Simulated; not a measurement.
# SrGaSnH: candidate structures, part 4 of 4

2 trial structures of SrGaSnH are relaxed, then compared.

DFT PBE, scalar-relativistic, plane waves, PAW. The steps go on from the part before.

### 7 The relaxation (candidate B)

Contents of input.yaml:

```yaml
crystal:
  lattice:
    - [4.4788611561, 0.0, 0.0]
    - [0.0, 4.4788611561, 0.0]
    - [0.0, 0.0, 8.8936728587]
  atoms:
    - { symbol: Sr, position: [0.5, 0.0, 0.3695053968] }
    - { symbol: Sr, position: [0.0, 0.5, 0.6304946032] }
    - { symbol: Ga, position: [0.5, 0.5, 0.0] }
    - { symbol: Ga, position: [0.0, 0.0, 0.0] }
    - { symbol: Sn, position: [0.5, 0.0, 0.8059490365] }
    - { symbol: Sn, position: [0.0, 0.5, 0.1940509635] }
    - { symbol: H, position: [0.5, 0.5, 0.5] }
    - { symbol: H, position: [0.0, 0.0, 0.5] }
basis:
  ecutwfc: 420
kpoints:
  mp_grid: { grid: [8, 8, 4] }
hamiltonian:
  xc: pbe
scf:
  occupations: { method: gaussian, width: 0.1 }
output:
  forces: true
  stress: true
  eigenvalues: true
relax:
  adjacent_minimum: "off"
  f_tol: 0.01
  max_steps: 80
  cell: { stress_tol: 0.05 }
```

On the command line:

```
$ dft run input.yaml --threads 1 --pin off --max-ram 2560MiB --backend cpu --events-out ev --progress --plain --runs-dir out
```

What it wrote:

```text
Warning: RAYON_NUM_THREADS=1 ignored (pool sized by the plan → 1); use --threads N
Engine: dft, aarch64-unknown-linux-gnu
Pseudopotentials: kind: paw
Pseudopotential: Sr, paw, valence charge 10, recommended cutoff 420 eV (normal), Sr.paw
Pseudopotential: Ga, paw, valence charge 13, recommended cutoff 420 eV (normal), Ga.paw
Pseudopotential: Sn, paw, valence charge 14, recommended cutoff 420 eV (normal), Sn.paw
Pseudopotential: H, paw, valence charge 1, recommended cutoff 420 eV (normal), H.paw
Functional definition: PBE
  parameter kappa = 0.804
  parameter beta = 0.06672455060314922
  exchange = pbe_x(kappa = kappa, mu = beta*pi^2/3)
  correlation = pbe_c(beta = beta)
Crystal: 8 atoms, lattice volume = 178.409 Å³
Basis set: ecut = 420 eV, 3493 PW (Γ), exchange–correlation on 60×60×120 points (8 copies of the dense FFT grid, shifted against one another)
Bands: 46, of which v1, the nominal top of the filled ones, is band 38 counted from 1 (37 counted from 0)
Symmetry: 16 space group operations
Space group: P4/nmm (ITA 129), of the structure as read, at distance tolerance 5.6e-5 Å
k-points: 45 of 256
Non-local potential: Sr, projectors of the file, l = 0: 3, l = 1: 2, l = 2: 2
Non-local potential: Ga, projectors of the file, l = 0: 2, l = 1: 2, l = 2: 3, l = 3: 1
Non-local potential: Sn, projectors of the file, l = 0: 2, l = 1: 2, l = 2: 2, l = 3: 2
Non-local potential: H, projectors of the file, l = 0: 2, l = 1: 1
PAW form: soft (Blöchl's): semilocal exchange-correlation on the pseudo side does not see the compensation charge
PAW one-centre angular grid: Sr, 110 points (default); XC on 64 Gauss nodes
PAW one-centre angular grid: Ga, 590 points (default); XC on 64 Gauss nodes
PAW one-centre angular grid: Sn, 590 points (default); XC on 64 Gauss nodes
PAW one-centre angular grid: H, 110 points (default); XC on 64 Gauss nodes
Initial density: superposition of atomic densities (neutral atoms: chi_scale 0, normalization atom), corrected by the library's trained network
Initial wavefunctions: pseudopotential atomic-orbital guess
Functional: x = pbe(κ = 0.804, μ = 0.2195149727645171), c = pbe(β = 0.06672455060314922)
SCF iter   1: F=—  HF=-26737.907663 eV  |F-HF|=—  |Δ(HF+E_count)|=         —  Δρ=1.93e-3  dr2=1.94e-2  ethr=1.77e-3  ⟨swp⟩=10.3  Hψ=10756  notcnv=0
preconditioner: auto → Resta (q_TF=auto, 2.367 Å⁻¹)  ε∞=3.0  [insulator: Δε(μ)=0.129 eV  Ē_g=16.481 eV  σ=0.100 eV  W_gap=0.61  n_scr=38 (ndim 8)  ℏωp=23.6 eV  f_vac=0.000  D(μ)=0.68/eV (n_scr^D=2)  ε∞_Penn≈3.0]
SCF iter   2: F=—  HF=-26737.905032 eV  |F-HF|=—  |Δ(HF+E_count)|=   2.63e-3  Δρ=9.74e-4  dr2=2.63e-3  ethr=2.55e-5  ⟨swp⟩=2.4  Hψ=3753  notcnv=0  defer=1
SCF iter   3: F=—  HF=-26737.905074 eV  |F-HF|=—  |Δ(HF+E_count)|=   4.27e-5  Δρ=3.95e-4  dr2=3.38e-4  ethr=3.46e-6  ⟨swp⟩=2.9  Hψ=3489  notcnv=0  defer=1
SCF iter   4: F=—  HF=-26737.905140 eV  |F-HF|=—  |Δ(HF+E_count)|=   6.62e-5  Δρ=1.72e-4  dr2=4.08e-5  ethr=4.45e-7  ⟨swp⟩=2.0  Hψ=2842  notcnv=0  defer=1
SCF iter   5: F=—  HF=-26737.905140 eV  |F-HF|=—  |Δ(HF+E_count)|=   8.34e-7  Δρ=5.30e-5  dr2=4.74e-6  ethr=5.37e-8  ⟨swp⟩=2.0  Hψ=2843  notcnv=0  defer=1
SCF iter   6: F=—  HF=-26737.905140 eV  |F-HF|=—  |Δ(HF+E_count)|=   8.46e-7  Δρ=2.11e-5  dr2=6.29e-7  ethr=6.24e-9  ⟨swp⟩=2.0  Hψ=2851  notcnv=0  defer=1
SCF iter   7: F=-26737.905141 eV  HF=-26737.905141 eV  |F-HF|=7.42e-9  |Δ(HF+E_count)|=   5.21e-7  Δρ=3.24e-6  dr2=1.87e-8  ethr=1.32e-10  ⟨swp⟩=12.6  Hψ=10780  notcnv=0
SCF 1 converged in 7 iterations: F = -26737.905141 eV  dr2 = 1.87e-8
relax step   1: F+E_penalty+E_count = -26737.90514101 eV  Δ(F+E_penalty+E_count) = +0.000e0 eV  max|allowed force component| = 1.984e-2 eV/Å  Δτ_max = 0.0000 Å  P = +0.011 GPa  Ω = 178.409 Å³  (7 SCF iters, dr2 threshold 1.00e-7 eV, accepted)
Crystal: 8 atoms, lattice volume = 178.217 Å³
Initial density: handed on by an earlier stage of this run
Initial wavefunctions: those handed on with the density
iter 1 solved again at ethr=2.31e-6 eV; its pass at ethr=3.10e-3 eV (dr2=1.76e-3 eV) is discarded
SCF iter   1: F=—  HF=-26737.905562 eV  |F-HF|=—  |Δ(HF+E_count)|=         —  Δρ=8.60e-4  dr2=2.27e-3  ethr=2.31e-6  ⟨swp⟩=3.0  Hψ=11451  notcnv=0
preconditioner: auto → Resta (q_TF=auto, 2.367 Å⁻¹)  ε∞=3.0  [insulator: Δε(μ)=0.149 eV  Ē_g=16.522 eV  σ=0.100 eV  W_gap=0.71  n_scr=38 (ndim 8)  ℏωp=23.6 eV  f_vac=0.000  D(μ)=0.45/eV (n_scr^D=0)  ε∞_Penn≈3.0]
SCF iter   2: F=—  HF=-26737.905044 eV  |F-HF|=—  |Δ(HF+E_count)|=   5.18e-4  Δρ=4.10e-4  dr2=3.63e-4  ethr=2.31e-6  ⟨swp⟩=2.0  Hψ=3206  notcnv=0
SCF iter   3: F=—  HF=-26737.904958 eV  |F-HF|=—  |Δ(HF+E_count)|=   8.62e-5  Δρ=1.04e-4  dr2=2.13e-5  ethr=4.78e-7  ⟨swp⟩=2.0  Hψ=3233  notcnv=0
SCF iter   4: F=—  HF=-26737.904953 eV  |F-HF|=—  |Δ(HF+E_count)|=   4.83e-6  Δρ=2.90e-5  dr2=1.29e-6  ethr=2.80e-8  ⟨swp⟩=2.3  Hψ=3380  notcnv=0
SCF iter   5: F=—  HF=-26737.904953 eV  |F-HF|=—  |Δ(HF+E_count)|=   5.23e-7  Δρ=1.23e-5  dr2=1.95e-7  ethr=1.69e-9  ⟨swp⟩=2.0  Hψ=3531  notcnv=0
SCF iter   6: F=-26737.904953 eV  HF=-26737.904953 eV  |F-HF|=9.12e-9  |Δ(HF+E_count)|=   1.00e-7  Δρ=4.16e-6  dr2=2.23e-8  ethr=6.36e-11  ⟨swp⟩=8.0  Hψ=9684  notcnv=0
SCF 2 converged in 6 iterations: F = -26737.904953 eV  dr2 = 2.23e-8
relax step   2: F+E_penalty+E_count = -26737.90495315 eV  Δ(F+E_penalty+E_count) = +1.879e-4 eV  max|allowed force component| = 5.675e-2 eV/Å  Δτ_max = 0.0216 Å  P = -0.018 GPa  Ω = 178.217 Å³  energy of the carried Pulay correction = +4.780e-5 eV  (6 SCF iters, dr2 threshold 4.84e-8 eV, rejected (line search))
Crystal: 8 atoms, lattice volume = 178.373 Å³
iter 1 solved again at ethr=1.43e-6 eV; its pass at ethr=3.10e-3 eV (dr2=1.09e-3 eV) is discarded
SCF iter   1: F=—  HF=-26737.906134 eV  |F-HF|=—  |Δ(HF+E_count)|=         —  Δρ=6.52e-4  dr2=1.52e-3  ethr=1.43e-6  ⟨swp⟩=3.0  Hψ=10389  notcnv=0
preconditioner: auto → Resta (q_TF=auto, 2.367 Å⁻¹)  ε∞=3.0  [insulator: Δε(μ)=0.163 eV  Ē_g=16.514 eV  σ=0.100 eV  W_gap=0.73  n_scr=38 (ndim 8)  ℏωp=23.6 eV  f_vac=0.000  D(μ)=0.47/eV (n_scr^D=0)  ε∞_Penn≈3.0]
SCF iter   2: F=—  HF=-26737.905789 eV  |F-HF|=—  |Δ(HF+E_count)|=   3.45e-4  Δρ=3.10e-4  dr2=2.24e-4  ethr=1.43e-6  ⟨swp⟩=2.0  Hψ=3225  notcnv=0
SCF iter   3: F=—  HF=-26737.905730 eV  |F-HF|=—  |Δ(HF+E_count)|=   5.94e-5  Δρ=8.50e-5  dr2=1.57e-5  ethr=2.95e-7  ⟨swp⟩=2.0  Hψ=3227  notcnv=0
SCF iter   4: F=—  HF=-26737.905724 eV  |F-HF|=—  |Δ(HF+E_count)|=   5.39e-6  Δρ=2.39e-5  dr2=8.70e-7  ethr=2.07e-8  ⟨swp⟩=2.1  Hψ=3247  notcnv=0
SCF iter   5: F=—  HF=-26737.905725 eV  |F-HF|=—  |Δ(HF+E_count)|=   4.02e-7  Δρ=1.07e-5  dr2=1.37e-7  ethr=1.14e-9  ⟨swp⟩=2.0  Hψ=3252  notcnv=0
SCF iter   6: F=—  HF=-26737.905725 eV  |F-HF|=—  |Δ(HF+E_count)|=   5.55e-8  Δρ=3.42e-6  dr2=1.36e-8  ethr=1.80e-10  ⟨swp⟩=2.0  Hψ=2950  notcnv=0
SCF iter   7: F=—  HF=-26737.905725 eV  |F-HF|=—  |Δ(HF+E_count)|=   1.16e-8  Δρ=5.28e-7  dr2=4.73e-10  ethr=1.79e-11  ⟨swp⟩=2.0  Hψ=3225  notcnv=0
SCF iter   8: F=-26737.905725 eV  HF=-26737.905725 eV  |F-HF|=1.46e-11  |Δ(HF+E_count)|=  3.78e-10  Δρ=1.22e-7  dr2=2.26e-11  ethr=1.00e-12  ⟨swp⟩=7.2  Hψ=8913  notcnv=0
SCF 3 converged in 8 iterations: F = -26737.905725 eV  dr2 = 2.26e-11
relax step   3: F+E_penalty+E_count = -26737.90572465 eV  Δ(F+E_penalty+E_count) = -5.836e-4 eV  max|allowed force component| = 6.647e-3 eV/Å  Δτ_max = 0.0046 Å  P = -0.018 GPa  Ω = 178.373 Å³  energy of the carried Pulay correction = +8.824e-6 eV  (8 SCF iters, accepted)
Crystal: 8 atoms, lattice volume = 177.865 Å³
Basis set: ecut = 420 eV, 3469 PW (Γ), exchange–correlation on 60×60×120 points (8 copies of the dense FFT grid, shifted against one another)
iter 1 solved again at ethr=5.53e-7 eV; its pass at ethr=3.10e-3 eV (dr2=4.20e-4 eV) is discarded
SCF iter   1: F=—  HF=-26737.906222 eV  |F-HF|=—  |Δ(HF+E_count)|=         —  Δρ=3.49e-4  dr2=3.40e-4  ethr=5.53e-7  ⟨swp⟩=3.2  Hψ=11174  notcnv=0
preconditioner: auto → Resta (q_TF=auto, 2.368 Å⁻¹)  ε∞=3.0  [insulator: Δε(μ)=0.163 eV  Ē_g=16.515 eV  σ=0.100 eV  W_gap=0.74  n_scr=38 (ndim 8)  ℏωp=23.6 eV  f_vac=0.000  D(μ)=0.43/eV (n_scr^D=0)  ε∞_Penn≈3.0]
SCF iter   2: F=—  HF=-26737.906139 eV  |F-HF|=—  |Δ(HF+E_count)|=   8.31e-5  Δρ=1.83e-4  dr2=6.60e-5  ethr=4.48e-7  ⟨swp⟩=2.0  Hψ=2279  notcnv=0
SCF iter   3: F=—  HF=-26737.906116 eV  |F-HF|=—  |Δ(HF+E_count)|=   2.32e-5  Δρ=5.67e-5  dr2=7.03e-6  ethr=8.69e-8  ⟨swp⟩=2.0  Hψ=3097  notcnv=0
SCF iter   4: F=—  HF=-26737.906110 eV  |F-HF|=—  |Δ(HF+E_count)|=   5.72e-6  Δρ=1.97e-5  dr2=5.07e-7  ethr=9.25e-9  ⟨swp⟩=2.0  Hψ=3055  notcnv=0
SCF iter   5: F=—  HF=-26737.906110 eV  |F-HF|=—  |Δ(HF+E_count)|=   1.89e-7  Δρ=6.59e-6  dr2=6.90e-8  ethr=6.67e-10  ⟨swp⟩=2.0  Hψ=3167  notcnv=0
SCF iter   6: F=-26737.906110 eV  HF=-26737.906110 eV  |F-HF|=1.04e-9  |Δ(HF+E_count)|=   3.97e-8  Δρ=1.13e-6  dr2=2.41e-9  ethr=2.48e-11  ⟨swp⟩=7.4  Hψ=9434  notcnv=0
SCF 4 converged in 6 iterations: F = -26737.906110 eV  dr2 = 2.41e-9
relax step   4: F+E_penalty+E_count = -26737.90611010 eV  Δ(F+E_penalty+E_count) = -3.855e-4 eV  max|allowed force component| = 1.194e-2 eV/Å  Δτ_max = 0.0062 Å  P = +0.012 GPa  Ω = 177.865 Å³  energy of the carried Pulay correction = +1.360e-4 eV  (6 SCF iters, dr2 threshold 1.89e-8 eV, accepted)
Crystal: 8 atoms, lattice volume = 177.949 Å³
iter 1 solved again at ethr=7.56e-8 eV; its pass at ethr=3.10e-3 eV (dr2=5.74e-5 eV) is discarded
SCF iter   1: F=—  HF=-26737.906161 eV  |F-HF|=—  |Δ(HF+E_count)|=         —  Δρ=1.19e-4  dr2=6.76e-5  ethr=7.56e-8  ⟨swp⟩=3.1  Hψ=10887  notcnv=0
preconditioner: auto → Resta (q_TF=auto, 2.368 Å⁻¹)  ε∞=3.0  [insulator: Δε(μ)=0.166 eV  Ē_g=16.520 eV  σ=0.100 eV  W_gap=0.75  n_scr=38 (ndim 8)  ℏωp=23.6 eV  f_vac=0.000  D(μ)=0.42/eV (n_scr^D=0)  ε∞_Penn≈3.0]
SCF iter   2: F=—  HF=-26737.906145 eV  |F-HF|=—  |Δ(HF+E_count)|=   1.55e-5  Δρ=5.97e-5  dr2=1.00e-5  ethr=7.56e-8  ⟨swp⟩=2.0  Hψ=3214  notcnv=0
SCF iter   3: F=—  HF=-26737.906137 eV  |F-HF|=—  |Δ(HF+E_count)|=   8.32e-6  Δρ=1.89e-5  dr2=9.93e-7  ethr=1.32e-8  ⟨swp⟩=2.0  Hψ=3237  notcnv=0
SCF iter   4: F=—  HF=-26737.906133 eV  |F-HF|=—  |Δ(HF+E_count)|=   3.75e-6  Δρ=5.57e-6  dr2=5.57e-8  ethr=1.31e-9  ⟨swp⟩=2.0  Hψ=3168  notcnv=0
SCF iter   5: F=—  HF=-26737.906133 eV  |F-HF|=—  |Δ(HF+E_count)|=   1.74e-9  Δρ=2.77e-6  dr2=1.02e-8  ethr=1.17e-11  ⟨swp⟩=8.3  Hψ=9864  notcnv=0
SCF iter   6: F=-26737.906133 eV  HF=-26737.906133 eV  |F-HF|=8.00e-10  |Δ(HF+E_count)|=   1.51e-9  Δρ=8.87e-7  dr2=1.09e-9  ethr=1.17e-11  ⟨swp⟩=4.7  Hψ=6700  notcnv=0
SCF 5 converged in 6 iterations: F = -26737.906133 eV  dr2 = 1.09e-9
relax step   5: F+E_penalty+E_count = -26737.90613301 eV  Δ(F+E_penalty+E_count) = -2.291e-5 eV  max|allowed force component| = 5.327e-3 eV/Å  Δτ_max = 0.0031 Å  P = -0.010 GPa  Ω = 177.949 Å³  energy of the carried Pulay correction = +1.148e-4 eV  (6 SCF iters, dr2 threshold 8.92e-9 eV, accepted)
Basis set: ecut = 420 eV, 3469 PW (Γ), exchange–correlation on 64×64×120 points (8 copies of the dense FFT grid, shifted against one another)
Initial wavefunctions: pseudopotential atomic-orbital guess (no wavefunctions were taken with the density)
iter 1 solved again at ethr=8.97e-7 eV; its pass at ethr=3.10e-3 eV (dr2=6.82e-4 eV) is discarded
SCF iter   1: F=—  HF=-26737.905882 eV  |F-HF|=—  |Δ(HF+E_count)|=         —  Δρ=8.80e-5  dr2=3.19e-7  ethr=8.97e-7  ⟨swp⟩=3.1  Hψ=15965  notcnv=0
eigensolver tolerance schedule: the retry pair's looser diagonalisation over-reported the residual by 2132.69 of it (diagonalisation noise at 1.61 of the residual, at the tolerance the schedule requests for it); recorded, not acted on — ethr = c·dr2/N_el stays at c = 1.0e-1
SCF iter   2: F=—  HF=-26737.905982 eV  |F-HF|=—  |Δ(HF+E_count)|=   9.95e-5  Δρ=4.44e-5  dr2=9.27e-8  ethr=4.20e-10  ⟨swp⟩=3.5  Hψ=5520  notcnv=0
SCF iter   3: F=—  HF=-26737.906024 eV  |F-HF|=—  |Δ(HF+E_count)|=   4.22e-5  Δρ=9.05e-6  dr2=1.25e-8  ethr=1.22e-10  ⟨swp⟩=2.0  Hψ=3687  notcnv=0
SCF iter   4: F=—  HF=-26737.906026 eV  |F-HF|=—  |Δ(HF+E_count)|=   1.76e-6  Δρ=8.71e-7  dr2=1.10e-9  ethr=1.64e-11  ⟨swp⟩=2.0  Hψ=2967  notcnv=0
SCF iter   5: F=—  HF=-26737.906026 eV  |F-HF|=—  |Δ(HF+E_count)|=  8.00e-11  Δρ=3.59e-7  dr2=2.39e-10  ethr=1.45e-12  ⟨swp⟩=2.2  Hψ=3644  notcnv=0
SCF iter   6: F=-26737.906026 eV  HF=-26737.906026 eV  |F-HF|=7.28e-12  |Δ(HF+E_count)|=  5.82e-11  Δρ=6.55e-8  dr2=6.36e-12  ethr=1.00e-12  ⟨swp⟩=8.1  Hψ=9277  notcnv=0
SCF 6 converged in 6 iterations: F = -26737.906026 eV  dr2 = 6.36e-12
relax step   6: F+E_penalty+E_count = -26737.90602587 eV  Δ(F+E_penalty+E_count) = +1.071e-4 eV  max|allowed force component| = 5.313e-3 eV/Å  Δτ_max = 0.0000 Å  P = -0.010 GPa  Ω = 177.949 Å³  stress off target by 1.75e-2 GPa  SCF on the basis re-selected at this cell (its energy is not comparable with the rows above)  (6 SCF iters)
basis re-selected at this cell: Δ(F+E_penalty+E_count) = +1.071e-4 eV, ΔP = -0.000 GPa vs the last step (what re-selecting the basis moved, of the pressure what is left beyond the Pulay correction that the steps carried, after the strain that the cell walked since its last selection, with what the two solves' SCF thresholds leave and, on support functions, any second-order correction that the steps lacked; it is no measure of the basis error at this ecutwfc). The dense FFT grid was sized anew with the basis: this SCF ran on 32×32×60 points, the steps before it on 30×30×60, so part of this shift can come from that change (see relax.cell in the input reference). This SCF's stress stands 1.75e-2 GPa from its target on what of the cell is left free (relax.cell.stress_tol is 5.00e-2 GPa) and its largest allowed force component is 5.31e-3 eV/Å (relax.f_tol is 1.00e-2 eV/Å): within both
SCF converged after 6 iterations
Free energy (F): -26737.906026 eV
Harris-Foulkes:  -26737.906026 eV  (|F-HF|=7.28e-12)
Internal energy: -26737.903925 eV  (E = F + TS)
E sigma→0 (E₀):  -26737.904976 eV
Entropy (-TS):   -0.002101 eV (-0.263 meV/atom)
Fermi energy:    8.501222 eV
--- Per-component energies (eV) ---
  E_band       = -507.168300
  E_kinetic    = 1120.742916
  E_local      = -8502.085127  (includes V_loc(G=0)·N_el)
  E_nonlocal   = 1187.077103
  E_hartree    = 3976.741783
  E_xc         = -1268.198357
  E_vxc        = -655.724173  (∫ρ·V_xc dr)
  E_paw        = -17637.542890  (= ΣΔE_a)
  E_vpaw       = -1610.659990  (= ΣTr[D̂ρ^β])
  E_aug_tail   = -0.002669  (compensation charges beyond the density's cutoff)
  E_ewald      = -5614.636684
  E_smearing   = -0.002101  (= −TS)
  E_closure    = 0.000000  (closes the sum)
  Σ components = -26737.906026   (vs F -26737.906026, Δ=0.00e0)
--- Forces (eV/Å), atoms counted from 1 ---
  atom   1  Sr     0.00000000     0.00000000     0.00144289
  atom   2  Sr    -0.00000000     0.00000000    -0.00144289
  atom   3  Ga     0.00000000     0.00000000     0.00000000
  atom   4  Ga    -0.00000000     0.00000000     0.00000000
  atom   5  Sn    -0.00000000     0.00000000    -0.00531258
  atom   6  Sn     0.00000000     0.00000000     0.00531258
  atom   7  H      0.00000000     0.00000000     0.00000000
  atom   8  H     -0.00000000     0.00000000     0.00000000
  max |Σ_I F_I| component: 3.49e-17 eV/Å
--- Stress (GPa, compression-positive) ---
       -0.017452       0.000000       0.000000
        0.000000      -0.017452       0.000000
        0.000000       0.000000       0.005124
  P = ⅓ Tr σ = -0.0099 GPa (-0.099 kbar)
--- Band table (eV; the first three rows and the last of 45) ---
  k-point 0: bands = ["-27.0688", "-27.0389", "-12.6670", "-12.6635", "-12.6550", "-12.6523", "-12.6443", "-12.6443", "-12.6400", "-12.6400", "-12.6136", "-12.6133", "-9.2107", "-9.0963", "-9.0963", "-9.0666", "-8.9757", "-8.9757", "-6.4816", "-6.4756", "-6.3925", "-6.3925", "-6.3878", "-6.3386", "-6.3386", "-6.3327", "-6.3029", "-6.2667", "-1.6890", "0.8765", "2.9781", "5.2418", "5.7670", "6.2006", "6.3176", "6.3176", "7.3085", "8.8539", "8.8539", "9.3070", "9.6911", "11.4661", "11.4661", "11.8928", "12.2305", "12.4916"]
  k-point 1: bands = ["-27.0688", "-27.0389", "-12.6670", "-12.6635", "-12.6550", "-12.6523", "-12.6442", "-12.6442", "-12.6401", "-12.6401", "-12.6142", "-12.6127", "-9.2096", "-9.0964", "-9.0964", "-9.0678", "-8.9757", "-8.9757", "-6.4816", "-6.4756", "-6.3925", "-6.3925", "-6.3877", "-6.3386", "-6.3386", "-6.3327", "-6.3029", "-6.2667", "-1.6655", "0.7411", "3.3545", "5.3006", "5.3230", "5.6775", "6.3060", "6.3060", "8.3150", "8.9179", "8.9179", "9.3606", "9.9696", "11.4249", "11.4249", "11.6093", "11.9480", "12.2106"]
  k-point 2: bands = ["-27.0688", "-27.0389", "-12.6670", "-12.6635", "-12.6550", "-12.6523", "-12.6440", "-12.6440", "-12.6403", "-12.6403", "-12.6145", "-12.6125", "-9.2086", "-9.0964", "-9.0964", "-9.0689", "-8.9757", "-8.9757", "-6.4816", "-6.4756", "-6.3925", "-6.3925", "-6.3877", "-6.3386", "-6.3386", "-6.3327", "-6.3029", "-6.2667", "-1.6409", "0.6219", "4.1853", "4.2677", "5.4149", "5.5337", "6.2947", "6.2947", "8.9853", "8.9853", "9.3406", "9.4632", "10.4968", "10.7086", "11.1209", "11.3900", "11.3900", "11.7450"]
  k-point 44: bands = ["-27.0481", "-27.0481", "-12.6599", "-12.6599", "-12.6500", "-12.6500", "-12.6499", "-12.6499", "-12.6419", "-12.6419", "-12.6067", "-12.6067", "-9.2206", "-9.2206", "-9.1099", "-9.1099", "-9.0140", "-9.0140", "-6.4252", "-6.4252", "-6.4238", "-6.4238", "-6.3791", "-6.3791", "-6.3294", "-6.3294", "-6.3029", "-6.3029", "1.2784", "1.2784", "2.2103", "2.2103", "5.3547", "5.3547", "5.7762", "5.7762", "6.0658", "6.0658", "9.5584", "9.5584", "10.3155", "10.3155", "11.6496", "11.6496", "13.5129", "13.5129"]
--- Relaxed structure (5 steps of the walk, 4 accepted, 1 SCFs on fresh bases) ---
  F+E_penalty+E_count = -26737.90602587 eV   max|allowed force component| = 5.313e-3 eV/Å   (the final SCF, on the basis selected at the relaxed cell)
  cell:  # Å, volume = 177.9491 Å³
    - [4.490248578040652, 7.661361818847952e-35, 0.0]
    - [7.661361818847952e-35, 4.490248578040652, 0.0]
    - [0.0, 0.0, 8.825821613255815]
  atoms:
    - { symbol: Sr, position: [0.5, 6.456364692360347e-37, 0.36878914880689295] }
    - { symbol: Sr, position: [1.8366520372820206e-35, 0.5, 0.631210851193107] }
    - { symbol: Ga, position: [0.5, 0.5, 1.2952633029884539e-20] }
    - { symbol: Ga, position: [-1.5379795567980334e-36, 1.8634223299088803e-36, 1.2952633029884449e-20] }
    - { symbol: Sn, position: [0.5, -9.080903185189758e-37, 0.8052310264190898] }
    - { symbol: Sn, position: [-1.4975616640084606e-35, 0.5, 0.19476897358091033] }
    - { symbol: H, position: [0.5, 0.5, 0.5000000000000001] }
    - { symbol: H, position: [4.592942362451465e-36, -8.241050867484343e-37, 0.5000000000000001] }
```

It took 3.1 min on 1 thread of Arm Neoverse V1, shared host; peak memory 0.59 GiB.

The steps of the relaxation:

| step | E - E(step 1) (eV/cell) | largest force component (eV/Å) | pressure (GPa) | volume (Å³) |
| --- | --- | --- | --- | --- |
| 1 | 0.0000 | 0.0198 | 0.01 | 178.41 |
| 2 | 0.0002 | 0.0568 | -0.02 | 178.22 |
| 3 | -0.0006 | 0.0066 | -0.02 | 178.37 |
| 4 | -0.0010 | 0.0119 | 0.01 | 177.86 |
| 5 | -0.0010 | 0.0053 | -0.01 | 177.95 |
| 6 | -0.0009 | 0.0053 | -0.01 | 177.95 |

Step 1 is the start. Step 6 repeats the geometry before it on a plane-wave basis chosen anew for that cell, so its energy need not be comparable with the rows above. Step 2 was tried and not accepted.

|  | before | after | change |
| --- | --- | --- | --- |
| a (Å) | 4.479 | 4.490 | +0.3 % |
| b (Å) | 4.479 | 4.490 | +0.3 % |
| c (Å) | 8.894 | 8.826 | -0.8 % |
| volume (Å³/atom) | 22.30 | 22.24 | -0.3 % |
| shortest distance (Å) | 2.522 | 2.526 | +0.2 % |
| space group (0.01 Å) | P4/nmm | P4/nmm | same |

Forces and stress were held to the start's 16 operations: a distortion of lower symmetry was not tested.

### 8 What came out

The summary covers parts 1 to 4.

Formation energies count from the elements, computed with the same settings in runs not shown here.

| candidate | start | space group at the end | atoms | volume (Å³/atom) | energy above the lowest (meV/atom) | gap on the mesh (eV) | formation energy (eV/atom) |
| --- | --- | --- | --- | --- | --- | --- | --- |
| A | structure reported for this formula (P3m1, No. 156) | P3m1 | 4 | 22.58 | 0.0 | 0.39 | -0.454 |
| B | SrCuSF type (P4/nmm, No. 129) | P4/nmm | 8 | 22.24 | 47.5 | 0.00 | -0.407 |

What this shows: A (P3m1) is lowest, 47 meV/atom under B. Other structures, not tried here, may lie lower. With -0.45 eV/atom the lowest lies under the elements, which doesn't yet make it stable against other compounds of them.

These are semilocal Kohn-Sham gaps, which aren't the measured quantity. Such gaps usually fall short of the measured ones. Spin-orbit coupling is left out, though the cell holds Sn; it can move the gap.
